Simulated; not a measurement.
# SnTe3: equation of state with LDA

SnTe3:

```xyz
4
Lattice="0.0000 3.8612 3.8612 3.8612 0.0000 3.8612 3.8612 3.8612 0.0000" Properties=species:S:1:pos:R:3 pbc="T T T"
Te    3.8612    3.8612    3.8612
Te    5.7918    5.7918    5.7918
Te    1.9306    1.9306    1.9306
Sn    0.0000    0.0000    0.0000
```

The cell comes from a database or a generator and needn't be the stable form of this composition.

```yaml
Program: an electronic-structure code
Task: equation of state
Functional: LDA
Potentials_or_basis: built-in PAW
Cutoff: 420 eV
Density_cutoff: 1680 eV
k_mesh: 6 × 6 × 6
Occupations: fermi-dirac, width 0.05 eV
Spin: no spin polarisation
```

| Property | Result |
| --- | --- |
| Equilibrium volume | 26.72 Å³/atom (rough: see the caveat) |
| Bulk modulus | 59 GPa (rough) |

Energy against volume, from the lowest point:
```csv
volume (Å³/atom),energy (meV/atom)
27.056,0.00
27.632,4.70
28.208,13.22
28.783,25.20
29.359,40.29
29.935,58.14
30.510,78.43
```

All runs of the series together: 12 s on 2 threads of Intel(R) Xeon(R) Platinum 8375C CPU @ 2.90GHz (Ice Lake), with other jobs on the host.

Caveat: the minimum lies near or beyond the end of the volumes run. The run has no spin-orbit coupling, so splittings on Te are missing.
